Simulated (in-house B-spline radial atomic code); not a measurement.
# Fr⁵⁵⁺: excited configurations

Wanted: excitation energies of Fr⁵⁵⁺ as differences of total energies (ΔSCF).

Program: in-house B-spline radial atomic code version 1. Level of theory: Dirac-Hartree-Fock, average of configuration, Fermi nucleus, basis-set limit. These are calculated values, not measurements, unless marked.

### 1 What is computed

```
element       : francium (Z = 87)
charge        : +55
electrons     : 32
configuration : [Ar] 3d10 4s2 4p2
Hamiltonian   : Dirac-Coulomb
nucleus       : Fermi, rms radius 5.695 fm
```

The outer shells:

[Ar] 3d10 4s2 4p2
```
[Ar] core
3d [↑↓][↑↓][↑↓][↑↓][↑↓]
4s [↑↓]
4p [↑ ][↑ ][  ]
```

The boxes draw the filling by Hund's rule, which heavy ions in jj coupling don't follow; these runs average over all states of the configuration.

Settings, as recorded:

```ini
Z = 87
electrons = 32.0
configuration = [Ar] 3d10 4s2 4p2
hamiltonian = dirac
method = hf
spin_polarised = False
nucleus = fermi
rms_radius = 5.6951
mass_number = 223
atomic_mass = 223.019734241
speed_of_light = 137.035999084
```

This reference run was done before. Its total energy is -21921.900528 hartree, and its levels are (the highest eight at most):

| orbital | occupation | energy (eV) | <r> (bohr) |
| --- | --- | --- | --- |
| 3s1/2 | 2 | -7660.24 | 0.1568 |
| 3p1/2 | 2 | -7339.71 | 0.1478 |
| 3p3/2 | 4 | -6640.65 | 0.1636 |
| 3d3/2 | 4 | -6146.79 | 0.1414 |
| 3d5/2 | 6 | -6000.65 | 0.1461 |
| 4s1/2 | 2 | -3699.28 | 0.3127 |
| 4p1/2 | 0.666667 | -3567.68 | 0.3075 |
| 4p3/2 | 1.33333 | -3333.21 | 0.3299 |

### 2 Configuration [Ar] 3d10 4s1 4p2 8f1

Changes to the settings of step 1:

```diff
@@ -2,3 +2,3 @@
 electrons = 32.0
-configuration = [Ar] 3d10 4s2 4p2
+configuration = [Ar] 3d10 4s1 4p2 8f1
 hamiltonian = dirac
```

From the run's result record (rounded, not every field):

```text
{
  "status": "converged",
  "iterations": 8,
  "energy [hartree]": {"total": -21811.2924131, "kinetic": 26342.864251, "nuclear": -51604.0918588, "coulomb": 3745.75598589, "exact_exchange": -295.820791162},
  "breit [hartree]": {"gaunt": 32.28263, "retardation": -3.300096, "frequency_dependence": -0.7449467},
  "qed [hartree]": {"self_energy": 26.58935, "uehling": -6.116688, "wichmann_kroll": 0.3044505},
  "recoil [hartree]": 0.03341195,
  "total_with_corrections [hartree]": -21762.2443063,
  "orbitals [hartree, bohr; first row names the columns]": [
    ["name", "occ", "eps", "<r>"],
    ["1s1/2", 2.0, -3861.6108, 0.0148],
    ["2s1/2", 2.0, -807.39681, 0.061333],
    ["2p1/2", 2.0, -780.89232, 0.050069],
    ["2p3/2", 4.0, -673.38326, 0.059527],
    ["3s1/2", 2.0, -283.91908, 0.15682],
    ["3p1/2", 2.0, -272.26005, 0.14766],
    ["3p3/2", 4.0, -246.51325, 0.16338],
    ["3d3/2", 4.0, -228.46126, 0.14117],
    ["3d5/2", 6.0, -223.07304, 0.14593],
    ["4s1/2", 1.0, -137.95873, 0.31141],
    ["4p1/2", 0.66667, -132.82357, 0.30635],
    ["4p3/2", 1.3333, -124.12551, 0.32866],
    ["8f5/2", 0.42857, -25.361009, 1.5476],
    ["8f7/2", 0.57143, -25.291676, 1.5523]
  ],
  "sum_r [bohr^k]": {"-1": 593.2444, "1": 5.697443, "2": 3.558057},
  "energy_minus_base [hartree]": 110.608115,
  "energy_minus_base_with_corrections [hartree]": 110.374627
}
```

It took 0.92 s on 1 thread, shared host.

energy_minus_base is the energy less that of the reference run.

### 3 [Ar] 3d10 4s2 4p1 7d1

Changes to the settings of step 2:

```diff
@@ -2,3 +2,3 @@
 electrons = 32.0
-configuration = [Ar] 3d10 4s1 4p2 8f1
+configuration = [Ar] 3d10 4s2 4p1 7d1
 hamiltonian = dirac
```

From the record:

```text
{
  "status": "converged",
  "iterations": 8,
  "energy [hartree]": {"total": -21831.1303564, "kinetic": 26380.5784624, "nuclear": -51671.4557775, "coulomb": 3757.99927486, "exact_exchange": -298.252316124},
  "breit [hartree]": {"gaunt": 32.26245, "retardation": -3.291704, "frequency_dependence": -0.7360369},
  "qed [hartree]": {"self_energy": 26.70557, "uehling": -6.145813, "wichmann_kroll": 0.3058048},
  "recoil [hartree]": 0.03356447,
  "total_with_corrections [hartree]": -21781.9965211,
  "orbitals [hartree, bohr; first row names the columns]": [
    ["name", "occ", "eps", "<r>"],
    ["1s1/2", 2.0, -3861.2878, 0.0148],
    ["2s1/2", 2.0, -807.12247, 0.061324],
    ["2p1/2", 2.0, -780.54516, 0.050071],
    ["2p3/2", 4.0, -673.03949, 0.05953],
    ["3s1/2", 2.0, -283.69295, 0.15668],
    ["3p1/2", 2.0, -271.92288, 0.14768],
    ["3p3/2", 4.0, -246.18463, 0.16342],
    ["3d3/2", 4.0, -228.13674, 0.14119],
    ["3d5/2", 6.0, -222.7509, 0.14595],
    ["4s1/2", 2.0, -137.37628, 0.3117],
    ["4p1/2", 0.33333, -132.74697, 0.30639],
    ["4p3/2", 0.66667, -124.06628, 0.32857],
    ["7d3/2", 0.4, -34.756479, 1.1558],
    ["7d5/2", 0.6, -34.46178, 1.1663]
  ],
  "sum_r [bohr^k]": {"-1": 594.0192, "1": 5.300041, "2": 2.359307},
  "energy_minus_base [hartree]": 90.7701715,
  "energy_minus_base_with_corrections [hartree]": 90.6224121
}
```

Run time: 0.68 s. Hardware: 1 thread, shared host.

### 4 Run with [Ar] 3d10 4s1 4p2 6g1

Changes to the settings of step 3:

```diff
@@ -2,3 +2,3 @@
 electrons = 32.0
-configuration = [Ar] 3d10 4s2 4p1 7d1
+configuration = [Ar] 3d10 4s1 4p2 6g1
 hamiltonian = dirac
```

From the record:

```text
{
  "status": "converged",
  "iterations": 8,
  "energy [hartree]": {"total": -21830.1129788, "kinetic": 26361.6674267, "nuclear": -51663.030432, "coulomb": 3767.0587182, "exact_exchange": -295.808691651},
  "breit [hartree]": {"gaunt": 32.27993, "retardation": -3.299432, "frequency_dependence": -0.7449334},
  "qed [hartree]": {"self_energy": 26.58926, "uehling": -6.116674, "wichmann_kroll": 0.3044498},
  "recoil [hartree]": 0.03346958,
  "total_with_corrections [hartree]": -21781.0669053,
  "orbitals [hartree, bohr; first row names the columns]": [
    ["name", "occ", "eps", "<r>"],
    ["1s1/2", 2.0, -3860.933, 0.0148],
    ["2s1/2", 2.0, -806.71742, 0.061332],
    ["2p1/2", 2.0, -780.21357, 0.050069],
    ["2p3/2", 4.0, -672.70381, 0.059527],
    ["3s1/2", 2.0, -283.22054, 0.15682],
    ["3p1/2", 2.0, -271.5632, 0.14765],
    ["3p3/2", 4.0, -245.81429, 0.16338],
    ["3d3/2", 4.0, -227.76629, 0.14117],
    ["3d5/2", 6.0, -222.37736, 0.14593],
    ["4s1/2", 1.0, -137.29305, 0.31154],
    ["4p1/2", 0.66667, -132.15704, 0.30649],
    ["4p3/2", 1.3333, -123.46936, 0.32883],
    ["6g7/2", 0.44444, -44.180151, 0.76891],
    ["6g9/2", 0.55556, -44.111826, 0.77063]
  ],
  "sum_r [bohr^k]": {"-1": 593.9219, "1": 4.917419, "2": 1.517966},
  "energy_minus_base [hartree]": 91.7875491,
  "energy_minus_base_with_corrections [hartree]": 91.5520278
}
```

Wall time 0.93 s (1 thread, shared host).

### 5 [Ar] 3d10 4s2 4p1 5f1

Changes to the settings of step 4:

```diff
@@ -2,3 +2,3 @@
 electrons = 32.0
-configuration = [Ar] 3d10 4s1 4p2 6g1
+configuration = [Ar] 3d10 4s2 4p1 5f1
 hamiltonian = dirac
```

From the record:

```text
{
  "status": "converged",
  "iterations": 8,
  "energy [hartree]": {"total": -21862.5347707, "kinetic": 26411.5424788, "nuclear": -51768.5861848, "coulomb": 3793.13488279, "exact_exchange": -298.62594747},
  "breit [hartree]": {"gaunt": 32.26378, "retardation": -3.293116, "frequency_dependence": -0.7358582},
  "qed [hartree]": {"self_energy": 26.70385, "uehling": -6.145576, "wichmann_kroll": 0.3057933},
  "recoil [hartree]": 0.03360505,
  "total_with_corrections [hartree]": -21813.4022968,
  "orbitals [hartree, bohr; first row names the columns]": [
    ["name", "occ", "eps", "<r>"],
    ["1s1/2", 2.0, -3860.1652, 0.0148],
    ["2s1/2", 2.0, -805.9655, 0.061323],
    ["2p1/2", 2.0, -779.39671, 0.050069],
    ["2p3/2", 4.0, -671.8838, 0.059528],
    ["3s1/2", 2.0, -282.55661, 0.15671],
    ["3p1/2", 2.0, -270.78291, 0.14772],
    ["3p3/2", 4.0, -245.05969, 0.16347],
    ["3d3/2", 4.0, -226.99585, 0.14123],
    ["3d5/2", 6.0, -221.61264, 0.14601],
    ["4s1/2", 2.0, -136.42514, 0.31205],
    ["4p1/2", 0.33333, -131.79023, 0.30678],
    ["4p3/2", 0.66667, -123.13776, 0.32906],
    ["5f5/2", 0.42857, -66.14574, 0.52546],
    ["5f7/2", 0.57143, -65.867107, 0.52855]
  ],
  "sum_r [bohr^k]": {"-1": 595.1357, "1": 4.667207, "2": 1.159166},
  "energy_minus_base [hartree]": 59.3657572,
  "energy_minus_base_with_corrections [hartree]": 59.2166363
}
```

Wall time 0.71 s (1 thread, shared host).

### 6 Run with [Ar] 3d10 4s2 4p1 6p1

Changes to the settings of step 5:

```diff
@@ -2,3 +2,3 @@
 electrons = 32.0
-configuration = [Ar] 3d10 4s2 4p1 5f1
+configuration = [Ar] 3d10 4s2 4p1 6p1
 hamiltonian = dirac
```

From the record:

```text
{
  "status": "converged",
  "iterations": 14,
  "energy [hartree]": {"total": -21847.2892059, "kinetic": 26399.6957404, "nuclear": -51719.7172708, "coulomb": 3771.11049698, "exact_exchange": -298.37817248},
  "breit [hartree]": {"gaunt": 32.29398, "retardation": -3.29657, "frequency_dependence": -0.7376929},
  "qed [hartree]": {"self_energy": 26.70967, "uehling": -6.146113, "wichmann_kroll": 0.3058256},
  "recoil [hartree]": 0.03358057,
  "total_with_corrections [hartree]": -21798.126525,
  "orbitals [hartree, bohr; first row names the columns]": [
    ["name", "occ", "eps", "<r>"],
    ["1s1/2", 2.0, -3860.763, 0.0148],
    ["2s1/2", 2.0, -806.67554, 0.061326],
    ["2p1/2", 2.0, -780.08857, 0.050072],
    ["2p3/2", 4.0, -672.59323, 0.059531],
    ["3s1/2", 2.0, -283.28921, 0.15669],
    ["3p1/2", 2.0, -271.51936, 0.14769],
    ["3p3/2", 4.0, -245.78526, 0.16344],
    ["3d3/2", 4.0, -227.72683, 0.1412],
    ["3d5/2", 6.0, -222.34248, 0.14597],
    ["4s1/2", 2.0, -137.02054, 0.31176],
    ["4p1/2", 0.33333, -130.45584, 0.30706],
    ["4p3/2", 0.66667, -121.723, 0.32968],
    ["6p1/2", 0.33333, -54.143947, 0.78848],
    ["6p3/2", 0.66667, -52.029608, 0.82311]
  ],
  "sum_r [bohr^k]": {"-1": 594.574, "1": 4.950887, "2": 1.58159},
  "energy_minus_base [hartree]": 74.611322,
  "energy_minus_base_with_corrections [hartree]": 74.4924081
}
```

Run time: 1 s. Hardware: 1 thread, shared host.

### 7 The excitation energies

| net move | configuration | energy above the reference (eV) | with Breit, QED, recoil (eV) | largest <r> (bohr) |
| --- | --- | --- | --- | --- |
| 4p → 5f | [Ar] 3d10 4s2 4p1 5f1 | 1615.42 | 1611.37 | 0.529 |
| 4p → 6p | [Ar] 3d10 4s2 4p1 6p1 | 2030.28 | 2027.04 | 0.823 |
| 4p → 7d | [Ar] 3d10 4s2 4p1 7d1 | 2469.98 | 2465.96 | 1.17 |
| 4s → 6g | [Ar] 3d10 4s1 4p2 6g1 | 2497.67 | 2491.26 | 0.771 |
| 4s → 8f | [Ar] 3d10 4s1 4p2 8f1 | 3009.80 | 3003.45 | 1.55 |

Quantum defects of the promoted electron, δ = n − ζ/√(−2ε) with ζ = 56 and ε its orbital energy in hartree:

| promotion | δ |
| --- | --- |
| 4p → 5f | 0.125 |
| 4p → 6p | 0.547 |
| 4p → 7d | 0.266 |
| 4s → 6g | 0.040 |
| 4s → 8f | 0.131 |

The energies run from 1615.42 eV (4p → 5f) to 3009.80 eV (4s → 8f). Two partly filled shells share a symmetry and can mix in the average, which may lower the energy, for: 4p → 6p. These are averages over configurations, without correlation, not spectroscopic levels.
